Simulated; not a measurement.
A run of the program:

File input.yaml:

```yaml
crystal:
  lattice:
    - [3.807676, 0.0, 0.0]
    - [0.0, 3.807676, 0.0]
    - [0.0, 0.0, 5.385704]
  atoms:
    - { symbol: Cd, position: [0.0, 0.0, 0.0] }
    - { symbol: S, position: [0.5, 0.5, 0.0] }
    - { symbol: S, position: [0.0, 0.0, 0.5] }
    - { symbol: Mg, position: [0.5, 0.5, 0.5] }
hamiltonian:
  xc: pbesol
  pseudopotentials: { kind: paw }
kpoints:
  mp_grid: { grid: [7, 7, 5] }
  band_path:
    path:
      - [[0.0, 0.0, 0.0], [0.0, 0.5, 0.0], [0.5, 0.5, 0.0], [0.0, 0.0, 0.0], [0.0, 0.0, 0.5], [0.0, 0.5, 0.5], [0.5, 0.5, 0.5], [0.0, 0.0, 0.5]]
      - [[0.0, 0.5, 0.0], [0.0, 0.5, 0.5]]
      - [[0.5, 0.5, 0.0], [0.5, 0.5, 0.5]]
    npoints: 14
scf:
  occupations: { method: fermi_dirac, width: 0.05 }
  n_extra_bands: 10
output:
  forces: true
  stress: true
  eigenvalues: true
  fatbands: true
  write_density: true
  write_potential: true
  elf: true
  volumetric_format: npy
```

Potentials or basis: built-in PAW.

Run with:

```sh
$ dft run input.yaml --threads 2 --pin off --max-ram 5632MiB --backend cpu --events-out ev --progress --plain --runs-dir out
```

Hardware: 2 threads of Arm Neoverse V2 (shared host).

Problem. Estimate the wall time of this run.

Solution. Wall time 7.1 s on 2 threads of Arm Neoverse V2 (shared host), peak memory 0.43 GiB. Counts: scf iterations 6, plane waves 1489, k points 30, bands 31.
